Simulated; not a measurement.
# C2H6FNSi: a spread of methods and bases

How do the results and run time of C2H6FNSi respond when the settings are drawn wide?

Program: an electronic-structure code, Gaussian basis. Level of theory: the settings change from run to run. These are calculated values, not measurements.

**1. The molecule**

An earlier PBE0-D4 in a triple-zeta def2 set relaxation fixed the geometry.

11 atoms, charge 0, spin multiplicity 1.

Atoms are counted from 1 here; the program's logs count them from 0.

Bond lengths: C1–N2 1.446 Å, C1–H6 1.094 Å, C1–H7 1.096 Å, C1–H8 1.096 Å, N2–C3 1.445 Å, N2–Si4 1.710 Å, C3–H9 1.097 Å, C3–H10 1.089 Å, C3–H11 1.097 Å, Si4–F5 1.626 Å. Angles: N2–C1–H6 110.1°, N2–C1–H7 111.2°, N2–C1–H8 111.2°, H6–C1–H7 108.1°, H6–C1–H8 108.1°, H7–C1–H8 108.0°, C1–N2–C3 113.8°, C1–N2–Si4 118.4°, C3–N2–Si4 127.8°, N2–C3–H9 110.8°, N2–C3–H10 110.2°, N2–C3–H11 110.8°, H9–C3–H10 108.7°, H9–C3–H11 107.6°, H10–C3–H11 108.7°, N2–Si4–F5 100.1°.

**2. B97M-V/def2-mTZVP**

The input, in.yaml:

```yaml
crystal:
  periodic: [false, false, false]
  atoms:
    - {symbol: C, position_ang: [-0.641466, 0.674471, 1.040116]}
    - {symbol: N, position_ang: [0.015966, 0.299275, -0.191991]}
    - {symbol: C, position_ang: [0.399363, -1.092821, -0.247498]}
    - {symbol: Si, position_ang: [0.251151, 1.499197, -1.386869]}
    - {symbol: F, position_ang: [0.997924, 0.618108, -2.530831]}
    - {symbol: H, position_ang: [-0.904583, 1.736107, 1.017972]}
    - {symbol: H, position_ang: [0.009798, 0.502679, 1.905090]}
    - {symbol: H, position_ang: [-1.561984, 0.098166, 1.189645]}
    - {symbol: H, position_ang: [1.089231, -1.339170, 0.568477]}
    - {symbol: H, position_ang: [0.888640, -1.310473, -1.195632]}
    - {symbol: H, position_ang: [-0.478439, -1.742438, -0.147975]}
basis:
  gaussian: {orbitals: def2-mTZVP}
hamiltonian: {xc: {name: B97M-V}}
output: {forces: true}
```

The run is started by

```sh
> dft run in.yaml --threads 4 --pin off --events-out ev --progress --plain --max-ram 10444MiB
```

Output, shortened:

```text
Functional definition: B97M-V
  name "B97M-V"
  cite "Mardirossian & Head-Gordon, J. Chem. Phys. 142, 074111 (2015) doi:10.1063/1.4907719"
  cite "Becke, J. Chem. Phys. 107, 8554 (1997) doi:10.1063/1.475007"
  cite "Vydrov & Van Voorhis, J. Chem. Phys. 133, 244103 (2010) doi:10.1063/1.3521275"
  # Of w^i u^j: cxij and so on, Table III.
[...]
  gx(w, u) = cx00 + cx01*u + cx02*u^2 + (cx10 + cx11*u)*w
  gss(w, u) = css00 + css02*u^2 + css10*w + (css32*w^3 + css42*w^4)*u^2
  gos(w, u) = cos00 + cos01*u + cos03*u^3 + cos10*w + cos32*w^3*u^2
[...]
      + integral(e_c_pw_mod_opposite_spin*gos(b97_w_opposite, b97_u_opposite)) + vv10(b, c)
1127 factors; their error is unknown
[...]
mean field -14256.70992307 eV, -523.9244261279 hartree, gradient 2.2e-5 eV, S^2 0.000000; 0 other end points of the search recorded, 0 dependent functions left out
[...]
reference -14256.70998232 eV, -523.9244283051 hartree; 24, 24 occupied and 92, 92 virtual orbitals, 1127 factors
Total energy: -14256.70998232 eV, -523.9244283051 hartree
Atom 0 at    -0.641466     0.674471     1.040116 Å, force    -0.056447    -0.005958     0.127853 eV/Å
Atom 1 at     0.015966     0.299275    -0.191991 Å, force     0.000017    -0.018483     0.011297 eV/Å
Atom 2 at     0.399363    -1.092821    -0.247498 Å, force     0.030327    -0.121367     0.001078 eV/Å
Atom 3 at     0.251151     1.499197    -1.386869 Å, force     0.003627     0.222944    -0.134671 eV/Å
Atom 4 at     0.997924     0.618108    -2.530831 Å, force     0.031108    -0.077878    -0.023440 eV/Å
Atom 5 at    -0.904583     1.736107     1.017972 Å, force     0.022055    -0.160919     0.042136 eV/Å
Atom 6 at     0.009798     0.502679     1.905090 Å, force    -0.095105     0.020982    -0.079941 eV/Å
Atom 7 at    -1.561984     0.098166     1.189645 Å, force     0.102887     0.072099     0.009994 eV/Å
Atom 8 at     1.089231    -1.339170     0.568477 Å, force    -0.077396     0.002209    -0.092715 eV/Å
Atom 9 at     0.888640    -1.310473    -1.195632 Å, force    -0.070881     0.016168     0.145215 eV/Å
Atom 10 at    -0.478439    -1.742438    -0.147975 Å, force     0.109809     0.050204    -0.006807 eV/Å
Dipole moment:    -0.148026    -0.218305     0.448800 e Å
```

Wall time 1.6 s (4 threads of AMD EPYC 9R45, shared host).

Largest force 0.260 eV/Å, dipole 2.50 D.

**3. B3LYP/aug-cc-pVTZ**

Set apart from the defaults: the search for lower states set to light.

in.yaml: that of step 2 with these lines changed.

```diff
@@ -15,4 +15,5 @@
 basis:
-  gaussian: {orbitals: def2-mTZVP}
-hamiltonian: {xc: {name: B97M-V}}
+  gaussian: {orbitals: aug-cc-pVTZ}
+hamiltonian: {xc: {name: B3LYP}}
+scf: {lower_state_search: light}
 output: {forces: true}
```

The command is unchanged.

Output, shortened:

```text
Functional definition: B3LYP
  name "B3LYP"
  cite "Stephens, Devlin, Chabalowski & Frisch, J. Phys. Chem. 98, 11623 (1994) doi:10.1021/j100096a001"
  cite "Becke, Phys. Rev. A 38, 3098 (1988) doi:10.1103/PhysRevA.38.3098"
  cite "Lee, Yang & Parr, Phys. Rev. B 37, 785 (1988) doi:10.1103/PhysRevB.37.785"
  cite "Vosko, Wilk & Nusair, Can. J. Phys. 58, 1200 (1980) doi:10.1139/p80-159"
[...]
1535 factors; their error is unknown
[...]
mean field -14261.36104778 eV, -524.0953518082 hartree, gradient 2.8e-5 eV, S^2 0.000000; 0 other end points of the search recorded, 0 dependent functions left out
[...]
reference -14261.36136252 eV, -524.0953633748 hartree; 24, 24 occupied and 348, 348 virtual orbitals, 1535 factors
Total energy: -14261.36136252 eV, -524.0953633748 hartree
Atom 0 at    -0.641466     0.674471     1.040116 Å, force    -0.175065     0.116507     0.319213 eV/Å
Atom 1 at     0.015966     0.299275    -0.191991 Å, force    -0.016926     0.023926     0.024500 eV/Å
Atom 2 at     0.399363    -1.092821    -0.247498 Å, force     0.111976    -0.357246    -0.044978 eV/Å
Atom 3 at     0.251151     1.499197    -1.386869 Å, force    -0.166020     0.511581     0.075354 eV/Å
Atom 4 at     0.997924     0.618108    -2.530831 Å, force     0.255128    -0.259505    -0.413474 eV/Å
Atom 5 at    -0.904583     1.736107     1.017972 Å, force     0.004839    -0.079159     0.033731 eV/Å
Atom 6 at     0.009798     0.502679     1.905090 Å, force    -0.045500     0.011155    -0.029702 eV/Å
Atom 7 at    -1.561984     0.098166     1.189645 Å, force     0.042618     0.034018     0.010242 eV/Å
Atom 8 at     1.089231    -1.339170     0.568477 Å, force    -0.031069    -0.004357    -0.043224 eV/Å
Atom 9 at     0.888640    -1.310473    -1.195632 Å, force    -0.030579    -0.013412     0.073858 eV/Å
Atom 10 at    -0.478439    -1.742438    -0.147975 Å, force     0.050598     0.016493    -0.005519 eV/Å
Dipole moment:    -0.154096    -0.218781     0.462389 e Å
```

Wall time 3.3 s (4 threads of AMD EPYC 9R45, shared host); peak memory 1.6 GiB.

Largest force 0.551 eV/Å, dipole 2.57 D.

**4. rPW86-PBE/6-31G**

Set apart from the defaults: a grid of angular degree 23, finite nuclei.

in.yaml: that of step 3 with these lines changed.

```diff
@@ -15,5 +15,3 @@
 basis:
-  gaussian: {orbitals: aug-cc-pVTZ}
-hamiltonian: {xc: {name: B3LYP}}
-scf: {lower_state_search: light}
-output: {forces: true}
+  gaussian: {orbitals: 6-31G, final_grid: {core_spheres: 8, valence_spheres: 7, degree: 23}, nuclear_model: gaussian}
+hamiltonian: {xc: {name: rPW86-PBE}}
```

The command is unchanged.

Output:

```text
Functional definition: rPW86-PBE
  name "rPW86-PBE"
  cite "Murray, Lee & Langreth, J. Chem. Theory Comput. 5, 2754 (2009) doi:10.1021/ct900365q"
  cite "Perdew, Burke & Ernzerhof, Phys. Rev. Lett. 77, 3865 (1996) doi:10.1103/PhysRevLett.77.3865"
  parent pbe
  exchange = rpw86_x
  correlation = pbe_c
794 factors; integrals over basis functions are off by at most 1.8e-4 eV
mean field evaluation 1: about -14263.5524 eV, gradient 7.2e1 eV
mean field evaluation 2: about -14214.4453 eV, gradient 1.5e2 eV
mean field evaluation 4: about -14274.8638 eV, gradient 1.2e1 eV
mean field evaluation 8: about -14275.1389 eV, gradient 2.1e-1 eV
mean field evaluation 16: about -14275.1228 eV, gradient 3.0e-5 eV
mean field -14275.12279285 eV, -524.6010866116 hartree, gradient 3.1e-5 eV, S^2 0.000000; 0 other end points of the search recorded, 0 dependent functions left out
reference -14275.12287074 eV, -524.6010894739 hartree; 24, 24 occupied and 37, 37 virtual orbitals, 794 factors
Total energy: -14275.12287074 eV, -524.6010894739 hartree
```

It took 0.2 s on 4 threads of AMD EPYC 9R45, shared host.

**5. PBE-QIDH/6-31G**

in.yaml: that of step 4 with these lines changed.

```diff
@@ -15,3 +15,4 @@
 basis:
-  gaussian: {orbitals: 6-31G, final_grid: {core_spheres: 8, valence_spheres: 7, degree: 23}, nuclear_model: gaussian}
-hamiltonian: {xc: {name: rPW86-PBE}}
+  gaussian: {orbitals: 6-31G}
+hamiltonian: {xc: {name: PBE-QIDH}}
+output: {forces: true}
```

Same command.

Output, shortened:

```text
Functional definition: PBE-QIDH
  name "PBE-QIDH"
  cite "Brémond, Sancho-García, Pérez-Jiménez & Adamo, J. Chem. Phys. 141, 031101 (2014) doi:10.1063/1.4890314"
  cite "Perdew, Burke & Ernzerhof, Phys. Rev. Lett. 77, 3865 (1996) doi:10.1103/PhysRevLett.77.3865"
[...]
794 factors; integrals over basis functions are off by at most 1.8e-4 eV
[...]
mean field -14231.55118129 eV, -522.9998594204 hartree, gradient 2.9e-6 eV, S^2 0.000000; 0 other end points of the search recorded, 0 dependent functions left out
9 core orbitals not correlated: weight in the atoms' cores, before any rotation towards them, 1.000 or more for the frozen orbitals, at most 0.000 for the correlated occupied ones
reference -14231.55119005 eV, -522.9998597424 hartree; 15, 15 occupied and 37, 37 virtual orbitals, 794 factors
second order -14.46066562 eV of doubles, -0.00000000 eV of singles
[...]
Atom 1 at     0.015966     0.299275    -0.191991 Å, force    -0.080215    -0.725982     0.587407 eV/Å
Atom 2 at     0.399363    -1.092821    -0.247498 Å, force     0.176643    -0.579722    -0.061799 eV/Å
Atom 3 at     0.251151     1.499197    -1.386869 Å, force    -1.148184     2.712876     0.990685 eV/Å
Atom 4 at     0.997924     0.618108    -2.530831 Å, force     1.325603    -1.709903    -1.947070 eV/Å
Atom 5 at    -0.904583     1.736107     1.017972 Å, force     0.002166    -0.063806     0.030922 eV/Å
Atom 6 at     0.009798     0.502679     1.905090 Å, force    -0.020619     0.006795    -0.074912 eV/Å
Atom 7 at    -1.561984     0.098166     1.189645 Å, force     0.062553     0.028373    -0.037287 eV/Å
Atom 8 at     1.089231    -1.339170     0.568477 Å, force    -0.022719     0.039131    -0.048687 eV/Å
Atom 9 at     0.888640    -1.310473    -1.195632 Å, force    -0.025408     0.049018     0.027098 eV/Å
Atom 10 at    -0.478439    -1.742438    -0.147975 Å, force     0.032302     0.053118    -0.023230 eV/Å
Dipole moment:    -0.199833    -0.223407     0.565600 e Å
```

It took 0.75 s on 4 threads of AMD EPYC 9R45, shared host.

Largest force 3.108 eV/Å, dipole 3.07 D.

**6. r2SCAN50/STO-3G**

This run has multiplicity 3, a point charge of -1.00 e beside it.

in.yaml: that of step 5 with these lines changed.

```diff
@@ -15,4 +15,5 @@
 basis:
-  gaussian: {orbitals: 6-31G}
-hamiltonian: {xc: {name: PBE-QIDH}}
+  gaussian: {orbitals: STO-3G, point_charges: [{charge: -1.00, position_ang: [3.687, -0.035, -0.768]}]}
+magnetization: {spin_polarized: true, initial_magnetization: 2}
+hamiltonian: {xc: {name: r2SCAN50}}
 output: {forces: true}
```

Same command.

Output, shortened:

```text
Functional definition: r2SCAN50
  name "r2SCAN50"
  cite "Bursch, Neugebauer, Ehlert & Grimme, J. Chem. Phys. 156, 134105 (2022) doi:10.1063/5.0086040"
  cite "Furness, Kaplan, Ning, Perdew & Sun, J. Phys. Chem. Lett. 11, 8208 (2020) doi:10.1021/acs.jpclett.0c02405"
  cite "Furness, Kaplan, Ning, Perdew & Sun, J. Phys. Chem. Lett. 11, 9248 (2020) doi:10.1021/acs.jpclett.0c03077"
  parent r2scan
[...]
464 factors; integrals over basis functions are off by at most 3.0e-5 eV
[...]
mean field -14073.33409073 eV, -517.1854885859 hartree, gradient 1.0e-5 eV, S^2 2.004376; 2 other end points of the search recorded, 0 dependent functions left out
[...]
reference -14073.33409454 eV, -517.1854887259 hartree; 25, 23 occupied and 10, 12 virtual orbitals, 464 factors
Total energy: -14073.33409454 eV, -517.1854887259 hartree
[...]
Atom 1 at     0.015966     0.299275    -0.191991 Å, force    -1.124470     0.128388     1.435181 eV/Å
Atom 2 at     0.399363    -1.092821    -0.247498 Å, force     0.114920    -0.007559     0.052058 eV/Å
Atom 3 at     0.251151     1.499197    -1.386869 Å, force     0.562409     0.124417    -0.658147 eV/Å
Atom 4 at     0.997924     0.618108    -2.530831 Å, force     0.424128     0.140209    -1.371283 eV/Å
Atom 5 at    -0.904583     1.736107     1.017972 Å, force    -0.012145    -0.116870     0.094378 eV/Å
Atom 6 at     0.009798     0.502679     1.905090 Å, force    -0.126026     0.023686     0.219041 eV/Å
Atom 7 at    -1.561984     0.098166     1.189645 Å, force    -0.162404     0.005591     0.256037 eV/Å
Atom 8 at     1.089231    -1.339170     0.568477 Å, force     0.113923    -0.086810    -0.137532 eV/Å
Atom 9 at     0.888640    -1.310473    -1.195632 Å, force     0.175860     0.084392     0.005123 eV/Å
Atom 10 at    -0.478439    -1.742438    -0.147975 Å, force    -0.132406    -0.172766    -0.010629 eV/Å
Dipole moment:     0.037746     0.254277     0.022544 e Å
```

Run time: 0.75 s. Hardware: 4 threads of AMD EPYC 9R45, shared host.

Largest force 1.828 eV/Å, dipole 1.24 D, ⟨S²⟩ 2.004.

[end of part 1 of 2]
